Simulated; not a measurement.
# Mn2Ga2S5 (P-3m1): magnetic orders compared

Aim: at the geometry relaxed with parallel moments, start Mn2Ga2S5 (P-3m1) in several magnetic orders and compare their energies.

Method: DFT r²SCAN, scalar-relativistic, plane waves, PAW.

The runs add the D3(BJ) dispersion term to the functional named.

### Step 1. Starting point

It takes space group P-3m1 (No. 164, trigonal). Conventional cell: a = 3.677 Å, b = 3.677 Å, c = 15.226 Å, α = 90.00°, β = 90.00°, γ = 120.00°. Mn (site symmetry 3m) is surrounded by 6 S at 2.51 to 2.61 Å. Ga (site symmetry 3m) has 4 S at 2.19 to 2.34 Å as nearest neighbours. Around S (site symmetry -3m) lie 6 Mn at 2.61 Å. S (site symmetry 3m) has 1 Ga at 2.19 Å and 3 Mn at 2.51 Å as nearest neighbours. Around S (site symmetry 3m) lie 3 Ga at 2.34 Å.

Coordinates:

```cif
data_structure
_symmetry_space_group_name_H-M 'P-3m1'
_symmetry_Int_Tables_number 164
_cell_length_a 3.6767
_cell_length_b 3.6767
_cell_length_c 15.2264
_cell_angle_alpha 90.000
_cell_angle_beta 90.000
_cell_angle_gamma 120.000
_cell_volume 178.26
loop_
_atom_site_label
_atom_site_type_symbol
_atom_site_symmetry_multiplicity
_atom_site_Wyckoff_symbol
_atom_site_fract_x
_atom_site_fract_y
_atom_site_fract_z
_atom_site_occupancy
Mn1 Mn 2 d 0.33333 0.66667 0.40081 1
Ga1 Ga 2 d 0.33333 0.66667 0.83094 1
S1 S 1 b 0.00000 0.00000 0.50000 1
S2 S 2 d 0.33333 0.66667 0.68733 1
S3 S 2 d 0.33333 0.66667 0.10398 1
```

This cell comes from an earlier session at r²SCAN: 19.806 Å³/atom at 0.04 GPa, on a 8×8×2 mesh.

### Step 2. Antiferromagnetic, in the cell as typed

input.yaml

```yaml
crystal:
  lattice:
    - [3.6767002114, 0.0, 0.0]
    - [-1.8383501057, 3.1841157852, 0.0]
    - [0.0, 0.0, 15.2264089994]
  atoms:
    - { symbol: Mn, position: [0.3333333333, 0.6666666667, 0.4008082533], spin: 5.0 }
    - { symbol: Mn, position: [0.6666666667, 0.3333333333, 0.5991917467], spin: -5.0 }
    - { symbol: Ga, position: [0.3333333333, 0.6666666667, 0.8309352273] }
    - { symbol: Ga, position: [0.6666666667, 0.3333333333, 0.1690647727] }
    - { symbol: S, position: [0.0, 0.0, 0.5] }
    - { symbol: S, position: [0.3333333333, 0.6666666667, 0.6873321425] }
    - { symbol: S, position: [0.6666666667, 0.3333333333, 0.3126678575] }
    - { symbol: S, position: [0.3333333333, 0.6666666667, 0.1039795017] }
    - { symbol: S, position: [0.6666666667, 0.3333333333, 0.8960204983] }
basis:
  ecutwfc: 500
  ecutrho_ratio: 4
kpoints:
  mp_grid: { grid: [8, 8, 2] }
hamiltonian:
  xc: r2scan
  dispersion: d3bj
scf:
  occupations: { method: gaussian, width: 0.05 }
  lower_state_search: "off"
output:
  forces: true
  stress: true
  eigenvalues: true
  populations: true
magnetization:
  spin_polarized: true
```

On the command line:

```console
$ dft run input.yaml --threads 4 --pin off --max-ram 10240MiB --backend cpu --events-out ev --progress --plain --runs-dir out
```

What it wrote:

```text
Warning: the engine holds no damping parameters fitted to this dispersion correction and functional, so the run takes those fitted to r2scan beside the three-body term, which d3bj leaves out (hamiltonian.dispersion, under Limitations)
Warning: RAYON_NUM_THREADS=4 ignored (pool sized by the plan → 4); use --threads N
Engine: dft, x86_64-unknown-linux-gnu
Pseudopotentials: kind: paw
Pseudopotential: Mn, paw, valence charge 15, recommended cutoff 500 eV (meta_gga), Mn.paw
Pseudopotential: Ga, paw, valence charge 13, recommended cutoff 500 eV (meta_gga), Ga.paw
Pseudopotential: S, paw, valence charge 6, recommended cutoff 500 eV (meta_gga), S.paw
Functional definition: r2SCAN
  parameter k0 = 0.174
  parameter k1 = 0.065
  parameter a1 = 4.9479
  exchange = r2scan_x(k0 = k0, k1 = k1, a1 = a1)
  correlation = r2scan_c
Crystal: 9 atoms, lattice volume = 178.256 Å³
Basis set: ecut = 500 eV, 4567 PW (Γ), exchange–correlation on 108×108×480 points (64 copies of the dense FFT grid, shifted against one another)
Bands: 58, of which v1, the nominal top of the filled ones, is band 43 counted from 1 (42 counted from 0)
Symmetry: 6 space group operations
Space group: P3m1 (ITA 156), of the structure as read, at distance tolerance 5.6e-5 Å
Magnetic group: BNS 164.87 (UNI 1317), of the structure as read, at distance tolerance 5.6e-5 Å
k-points: 20 of 128 (time reversal used)
Non-local potential: Mn, projectors of the file, l = 0: 3, l = 1: 2, l = 2: 3, l = 3: 1
Non-local potential: Ga, projectors of the file, l = 0: 2, l = 1: 2, l = 2: 3, l = 3: 1
Non-local potential: S, projectors of the file, l = 0: 2, l = 1: 2, l = 2: 2
PAW form: soft (Blöchl's): semilocal exchange-correlation on the pseudo side does not see the compensation charge
PAW frozen core: Mn, regenerated for the run's functional (the file was generated under x = pbe(κ = 0.804, μ = 0.2195149727645171), c = pbe(β = 0.06672455060314922))
PAW frozen core: Ga, regenerated for the run's functional (the file was generated under x = pbe(κ = 0.804, μ = 0.2195149727645171), c = pbe(β = 0.06672455060314922))
PAW frozen core: S, regenerated for the run's functional (the file was generated under x = pbe(κ = 0.804, μ = 0.2195149727645171), c = pbe(β = 0.06672455060314922))
PAW one-centre angular grid: Mn, 590 points (default); XC on 160 Gauss nodes
PAW one-centre angular grid: Ga, 590 points (default); XC on 160 Gauss nodes
PAW one-centre angular grid: S, 302 points (default); XC on 160 Gauss nodes
Initial density: superposition of atomic densities (chi_scale 0.1, normalization cell, long waves of neutral atoms (reshape's long-wave potential 4.49 eV rms, cloud 2.44 Å wide))
Starting moments: Σ|m| = 10 μB on 2 of 9 sites
Starting magnetic order: antiferromagnet; an inversion exchanges its spin sublattices: spin-degenerate at every k-point
Initial wavefunctions: pseudopotential atomic-orbital guess
Functional: x = r2scan, c = r2scan; τ floored in thin density (d = 2e-4 eV/Å³)
SCF iter   1: F=-19882.187865 eV  HF=-19932.411739 eV  |F-HF|=5.02e1  |Δ(HF+E_count)|=         —  Δρ=7.71e-2 (↑7.71e-2 ↓7.71e-2)  dr2=5.48e1  dr2_τ=1.34e-1  dr2_m=1.35e0  M=-0.000 μB ∫|m|=7.933 μB  β_m=0.30  ethr=3.10e-3  ⟨swp⟩=6.0  Hψ=8782  notcnv=0  defer=59
preconditioner: auto → Kerker (q_TF=auto, 2.416 Å⁻¹)  [metal: Δε(μ)=0.032 eV  Ē_g=11.895 eV  σ=0.050 eV  W_gap=0.35  n_scr=52 (ndim 8)  ℏωp=23.3 eV  f_vac=0.023  D(μ)=9.49/eV (n_scr^D=80)]
spin=Collinear: Kerker preconditioning applied to the charge; magnetization (m = ρ↑ − ρ↓) channel mixes plain (no charge-response kernel on spin).
SCF iter   2: F=-19923.724609 eV  HF=-19928.022317 eV  |F-HF|=4.30e0  |Δ(HF+E_count)|=    4.39e0  Δρ=1.83e-2 (↑1.83e-2 ↓1.83e-2)  dr2=5.83e0  dr2_τ=5.86e-2  dr2_m=4.08e-2  M=0.000 μB ∫|m|=9.542 μB  β_m=0.30  ethr=3.10e-3  ⟨swp⟩=3.0  Hψ=5116  notcnv=0  defer=308  κ⁻¹=1.0e0(r=1)
preconditioner: auto → Resta (q_TF=auto, 2.416 Å⁻¹)  ε∞=4.5  [insulator: Δε(μ)=1.188 eV  Ē_g=12.411 eV  σ=0.050 eV  W_gap=1.00  n_scr=52 (ndim 8)  ℏωp=23.3 eV  f_vac=0.022  D(μ)=0.00/eV (n_scr^D=0)  ε∞_Penn≈4.5]
spin=Collinear: Resta preconditioning applied to the charge; magnetization (m = ρ↑ − ρ↓) channel mixes plain (no charge-response kernel on spin).
SCF iter   3: F=-19925.901016 eV  HF=-19927.649936 eV  |F-HF|=1.75e0  |Δ(HF+E_count)|=   3.72e-1  Δρ=1.26e-2 (↑1.26e-2 ↓1.26e-2)  dr2=2.51e0  dr2_τ=3.80e-3  dr2_m=3.24e-2  M=0.000 μB ∫|m|=9.546 μB  β_m=0.30  ethr=3.10e-3  ⟨swp⟩=2.6  Hψ=3216  notcnv=0  defer=282
Mixer restart at iter 3: flushing history
spin-set hold released at iteration 3 (the charge has settled, or the pull on large starting moments outlasts its swing): the magnetisation degrees of freedom join the quasi-Newton model from the next iteration; the mixer history was flushed
SCF iter   4: F=-19926.955961 eV  HF=-19927.462125 eV  |F-HF|=5.06e-1  |Δ(HF+E_count)|=   1.88e-1  Δρ=9.36e-3 (↑9.36e-3 ↓9.36e-3)  dr2=9.59e-1  dr2_τ=1.76e-3  dr2_m=1.99e-2  M=0.000 μB ∫|m|=9.554 μB  β_m=0.30  ethr=2.92e-3  ⟨swp⟩=2.5  Hψ=2920  notcnv=0  defer=292  κ⁻¹=1.0e0(r=1)
SCF iter   5: F=-19927.429718 eV  HF=-19927.424641 eV  |F-HF|=5.08e-3  |Δ(HF+E_count)|=   3.75e-2  Δρ=4.66e-3 (↑4.66e-3 ↓4.66e-3)  dr2=1.25e-1  dr2_τ=6.40e-4  dr2_m=5.11e-3  M=0.000 μB ∫|m|=9.564 μB  β_m=0.30  ethr=1.11e-3  ⟨swp⟩=3.5  Hψ=3436  notcnv=0  defer=288  κ⁻¹=1.0e-2(r=2)
SCF iter   6: F=-19927.447592 eV  HF=-19927.451654 eV  |F-HF|=4.06e-3  |Δ(HF+E_count)|=   2.70e-2  Δρ=1.56e-3 (↑1.56e-3 ↓1.56e-3)  dr2=2.36e-2  dr2_τ=1.18e-4  dr2_m=2.43e-4  M=0.000 μB ∫|m|=9.568 μB  β_m=0.30  ethr=1.45e-4  ⟨swp⟩=2.1  Hψ=3424  notcnv=0  defer=290  κ⁻¹=2.2e-3(r=3)
SCF iter   7: F=-19927.454547 eV  HF=-19927.456013 eV  |F-HF|=1.47e-3  |Δ(HF+E_count)|=   4.36e-3  Δρ=7.76e-4 (↑7.76e-4 ↓7.76e-4)  dr2=4.26e-3  dr2_τ=3.06e-5  dr2_m=4.66e-5  M=0.000 μB ∫|m|=9.572 μB  β_m=0.30  ethr=2.75e-5  ⟨swp⟩=2.3  Hψ=3361  notcnv=0  defer=290  κ⁻¹=6.1e-4(r=4)
SCF iter   8: F=-19927.455158 eV  HF=-19927.455658 eV  |F-HF|=5.00e-4  |Δ(HF+E_count)|=   3.55e-4  Δρ=3.55e-4 (↑3.55e-4 ↓3.55e-4)  dr2=1.63e-3  dr2_τ=6.91e-6  dr2_m=7.21e-6  M=0.000 μB ∫|m|=9.572 μB  β_m=0.30  ethr=4.95e-6  ⟨swp⟩=2.0  Hψ=3304  notcnv=0  defer=290  κ⁻¹=2.3e-4(r=5)
SCF iter   9: F=-19927.455860 eV  HF=-19927.455831 eV  |F-HF|=2.94e-5  |Δ(HF+E_count)|=   1.73e-4  Δρ=1.34e-4 (↑1.34e-4 ↓1.34e-4)  dr2=1.27e-4  dr2_τ=6.56e-7  dr2_m=3.35e-6  M=0.000 μB ∫|m|=9.573 μB  β_m=0.30  ethr=1.89e-6  ⟨swp⟩=2.4  Hψ=3454  notcnv=0  defer=290  κ⁻¹=2.8e-5(r=6)
SCF iter  10: F=-19927.455895 eV  HF=-19927.455874 eV  |F-HF|=2.14e-5  |Δ(HF+E_count)|=   4.31e-5  Δρ=1.05e-4 (↑1.05e-4 ↓1.05e-4)  dr2=6.19e-5  dr2_τ=2.87e-7  dr2_m=2.25e-6  M=0.000 μB ∫|m|=9.573 μB  β_m=0.30  ethr=1.48e-7  ⟨swp⟩=2.0  Hψ=3859  notcnv=0  defer=290  κ⁻¹=8.6e-6(r=7)
SCF iter  11: F=-19927.455950 eV  HF=-19927.455953 eV  |F-HF|=2.30e-6  |Δ(HF+E_count)|=   7.86e-5  Δρ=3.63e-5 (↑3.63e-5 ↓3.63e-5)  dr2=6.92e-6  dr2_τ=5.05e-8  dr2_m=6.48e-8  M=0.000 μB ∫|m|=9.573 μB  β_m=0.30  ethr=7.19e-8  ⟨swp⟩=2.0  Hψ=3802  notcnv=0  defer=290  κ⁻¹=5.0e-7(r=8)
SCF iter  12: F=-19927.455949 eV  HF=-19927.455952 eV  |F-HF|=2.13e-6  |Δ(HF+E_count)|=   1.01e-6  Δρ=1.67e-5 (↑1.67e-5 ↓1.67e-5)  dr2=3.86e-6  dr2_τ=1.53e-8  dr2_m=3.07e-8  M=0.000 μB ∫|m|=9.573 μB  β_m=0.30  ethr=8.04e-9  ⟨swp⟩=2.0  Hψ=3550  notcnv=0  defer=290  κ⁻¹=4.7e-7(r=8)
SCF iter  13: F=-19927.455952 eV  HF=-19927.455952 eV  |F-HF|=1.76e-7  |Δ(HF+E_count)|=   8.39e-8  Δρ=8.12e-6 (↑8.12e-6 ↓8.12e-6)  dr2=2.97e-7  dr2_τ=1.39e-9  dr2_m=2.86e-8  M=0.000 μB ∫|m|=9.573 μB  β_m=0.30  ethr=4.49e-9  ⟨swp⟩=2.0  Hψ=3122  notcnv=0  defer=290  κ⁻¹=2.7e-7(r=8)
SCF iter  14: F=-19927.455952 eV  HF=-19927.455952 eV  |F-HF|=2.73e-9  |Δ(HF+E_count)|=   2.47e-7  Δρ=3.21e-6 (↑3.21e-6 ↓3.21e-6)  dr2=5.14e-8  dr2_τ=3.26e-10  dr2_m=3.23e-9  M=0.000 μB ∫|m|=9.573 μB  β_m=0.30  ethr=1.16e-10  ⟨swp⟩=12.3  Hψ=12237  notcnv=0  κ⁻¹=4.3e-7(r=8)
SCF iter  15: F=-19927.455952 eV  HF=-19927.455952 eV  |F-HF|=1.11e-9  |Δ(HF+E_count)|=   9.29e-9  Δρ=1.15e-6 (↑1.15e-6 ↓1.15e-6)  dr2=8.59e-9  dr2_τ=3.53e-11  dr2_m=8.67e-11  M=0.000 μB ∫|m|=9.573 μB  ethr=5.98e-11  ⟨swp⟩=3.0  Hψ=5920  notcnv=0
SCF 1 converged in 15 iterations: F = -19927.455952 eV  dr2 = 8.59e-9
this state was not tested for a lower state beside it, because the mixer in use, unlike msr1, does not test its closes by its own steps (another_mixer; see scf.mixing.algorithm and scf.lower_state_search)
SCF converged after 15 iterations
Magnetization: 0.0000 μB (43.0000 up, 43.0000 down)
Absolute magnetization: 9.5728 μB (∫|ρ↑−ρ↓|, with the PAW one-centre terms)
Spin contamination: 4.9172 ħ² per cell (⟨S²⟩ above its minimum at these occupations)
Per-site moments (μB) at R_I (Å): [(4.279703490261384, 1.0359558811518712), (-4.2797034900637225, 1.0359558811518712), (-0.011194463192565257, 0.9019557123803831), (0.01119446116603403, 0.9019557123803825), (5.308161118594593e-9, 1.0746516144451754), (-0.06713677606805354, 0.9019557123803831), (0.06713680025501713, 0.9019557123803825), (0.017591128898243373, 0.9663557238265214), (-0.01759114333683079, 0.9663557238265212)]
Free energy (F): -19927.455952 eV
Harris-Foulkes:  -19927.455952 eV  (|F-HF|=1.11e-9)
Internal energy: -19927.455952 eV  (E = F + TS)
E sigma→0 (E₀):  -19927.455952 eV
Fermi energy:    8.236998 eV
--- Per-component energies (eV) ---
  E_band       = -863.658242
  E_kinetic    = 1363.471858
  E_local      = -11833.188109  (includes V_loc(G=0)·N_el)
  E_nonlocal   = 1511.346280
  E_hartree    = 5245.363910
  E_xc         = -797.013664
  E_vxc        = -904.822730  (∫ρ·V_xc dr)
  E_paw        = -9698.632250  (= ΣΔE_a)
  E_vpaw       = -1540.590419  (= ΣTr[D̂ρ^β])
  E_aug_tail   = -0.000084  (compensation charges beyond the density's cutoff)
  E_vtau       = 49.395778  (kinetic-family band-sum trace: ∫τ·v_τ [+ j·A + Jᵃ·Aᵃ] dr)
  E_ewald      = -5714.973103
  E_disp       = -1.409729  (pairwise vdW)
  E_core_change = -2.421060  (= ΣΔE_core)
  E_smearing   = -0.000000  (= −TS)
  E_closure    = 0.000000  (closes the sum)
  Σ components = -19927.455952   (vs F -19927.455952, Δ=0.00e0)
--- Forces (eV/Å), atoms counted from 1 ---
  atom   1  Mn     0.00000000    -0.00000000     0.15585333
  atom   2  Mn    -0.00000000     0.00000000    -0.15585335
  atom   3  Ga     0.00000000    -0.00000000    -0.01752490
  atom   4  Ga     0.00000000     0.00000000     0.01752493
  atom   5  S     -0.00000000     0.00000000    -0.00000001
  atom   6  S      0.00000000    -0.00000000    -0.02315952
  atom   7  S      0.00000000     0.00000000     0.02315952
  atom   8  S     -0.00000000    -0.00000000    -0.00263700
  atom   9  S      0.00000000     0.00000000     0.00263701
  max |Σ_I F_I| component: 1.60e-9 eV/Å
--- Stress (GPa, compression-positive) ---
       -0.490859       0.000000      -0.000000
        0.000000      -0.490859       0.000000
       -0.000000       0.000000      -0.666156
  P = ⅓ Tr σ = -0.5493 GPa (-5.493 kbar)
--- Band table (eV; the first three rows and the last of 40) ---
  k-point 0 ↑: bands = ["-76.9873", "-70.8149", "-44.4834", "-44.4834", "-44.4656", "-38.3439", "-38.3439", "-38.3091", "-8.8243", "-8.8078", "-8.6481", "-8.6481", "-8.6402", "-8.6402", "-8.5248", "-8.5248", "-8.5153", "-8.5153", "-7.9610", "-7.7824", "-6.4773", "-5.9349", "-5.3861", "0.7195", "0.9694", "3.4516", "3.5922", "3.5922", "4.0232", "4.7510", "4.7510", "4.8567", "4.8567", "4.9053", "4.9053", "5.3480", "5.6407", "5.6407", "5.9814", "6.6604", "6.6604", "7.8288", "7.8288", "8.6409", "9.0713", "10.1814", "10.1814", "10.3022", "11.2015", "11.2015", "11.8853", "12.2321", "12.2321", "12.3964", "12.5201", "12.5201", "12.9934", "13.7772"]
[... 3 lines left out ...]
--- Löwdin populations: 9 sites ---
  site symbol       q [e]    m [muB]
     0     Mn     13.8913     4.5468
     1     Mn     13.8913    -4.5468
     2     Ga     12.6500    -0.0333
     3     Ga     12.6500     0.0333
     4      S      6.9582     0.0000
     5      S      6.6034    -0.1288
     6      S      6.6034     0.1288
     7      S      6.1498     0.0268
     8      S      6.1498    -0.0268
  spilling = 0.005266 (of n_electrons = 86.000000)
```

Run time: 29 s. Hardware: 4 threads of AMD EPYC 7R43 (Zen 3), shared host; peak memory 1.2 GiB.

This gives: volume 19.806 Å³/atom, pressure -0.55 GPa, gap on the mesh 0.81 eV, moments in the atoms' spheres Mn 4.28, -4.28; S -0.07, 0.07 μB.

In this order, neighbours among magnetic atoms: 6 of 9 parallel, 0 of 3 parallel (shell by shell, nearest first).

### Step 3. No spin polarisation

input.yaml: that of step 2 with these lines changed.

```diff
@@ -6,4 +6,4 @@
   atoms:
-    - { symbol: Mn, position: [0.3333333333, 0.6666666667, 0.4008082533], spin: 5.0 }
-    - { symbol: Mn, position: [0.6666666667, 0.3333333333, 0.5991917467], spin: -5.0 }
+    - { symbol: Mn, position: [0.3333333333, 0.6666666667, 0.4008082533] }
+    - { symbol: Mn, position: [0.6666666667, 0.3333333333, 0.5991917467] }
     - { symbol: Ga, position: [0.3333333333, 0.6666666667, 0.8309352273] }
@@ -25,3 +25,2 @@
   occupations: { method: gaussian, width: 0.05 }
-  lower_state_search: "off"
 output:
@@ -30,4 +29 @@
   eigenvalues: true
-  populations: true
-magnetization:
-  spin_polarized: true
```

On the command line:

```console
$ dft run input.yaml --threads 4 --pin off --max-ram 10240MiB --backend cpu --events-out ev --progress --plain --runs-dir out
```

What it wrote, shortened:

```text
Warning: the engine holds no damping parameters fitted to this dispersion correction and functional, so the run takes those fitted to r2scan beside the three-body term, which d3bj leaves out (hamiltonian.dispersion, under Limitations)
Warning: RAYON_NUM_THREADS=4 ignored (pool sized by the plan → 4); use --threads N
[...]
[... 5 set-up lines as earlier in the session ...]
[...]
Crystal: 9 atoms, lattice volume = 178.256 Å³
Basis set: ecut = 500 eV, 4567 PW (Γ), exchange–correlation on 108×108×480 points (64 copies of the dense FFT grid, shifted against one another)
Bands: 52, of which v1, the nominal top of the filled ones, is band 43 counted from 1 (42 counted from 0)
Symmetry: 12 space group operations
[...]
SCF iter  11: F=-19921.157884 eV  HF=-19921.157885 eV  |F-HF|=1.74e-8  |Δ(HF+E_count)|=   1.98e-8  Δρ=4.03e-6  dr2=2.39e-8  dr2_τ=4.58e-10  ethr=1.16e-10  ⟨swp⟩=9.8  Hψ=4214  notcnv=0
[...]
SCF converged after 11 iterations
Free energy (F): -19921.157884 eV
[...]
E sigma→0 (E₀):  -19921.136961 eV
Entropy (-TS):   -0.041846 eV (-4.650 meV/atom)
Fermi energy:    8.084048 eV
[...]
--- Forces (eV/Å), atoms counted from 1 ---
  atom   1  Mn    -0.00000000    -0.00000000    -0.61869393
  atom   2  Mn     0.00000000     0.00000000     0.61869393
  atom   3  Ga     0.00000000    -0.00000000     0.27223793
  atom   4  Ga    -0.00000000     0.00000000    -0.27223793
  atom   5  S      0.00000000    -0.00000000     0.00000000
  atom   6  S     -0.00000000     0.00000000    -2.40770886
  atom   7  S      0.00000000    -0.00000000     2.40770886
  atom   8  S      0.00000000    -0.00000000     0.01027538
[...]
--- Stress (GPa, compression-positive) ---
      -10.513964      -0.000000      -0.000000
       -0.000000     -10.513964       0.000000
       -0.000000       0.000000      -8.263110
  P = ⅓ Tr σ = -9.7637 GPa (-97.637 kbar)
--- Band table (eV; the first three rows and the last of 20) ---
[...]
```

Run time: 6.4 s. Hardware: 4 threads of AMD EPYC 7R43 (Zen 3), shared host; peak memory 1.1 GiB.

Result: volume 19.806 Å³/atom, pressure -9.76 GPa, a metal on this mesh.

### Step 4. The orders side by side

```csv
order,above the lowest (meV/atom),largest moment (μB),pressure (GPa),gap on the mesh (eV),order kept
ferromagnetic,12.8,4.34,0.0,0.26,yes
"antiferromagnetic, in the cell as typed",0.0,4.28,-0.5,0.81,yes
no spin polarisation,702.1,0.00,-9.8,0.00,yes
```

The first row is the run of the earlier session that started with parallel moments (-2214.1490 eV/atom).

The work goes on in this order: antiferromagnetic, in the cell as typed, the lowest.

(Continued in part 2 of 2.)
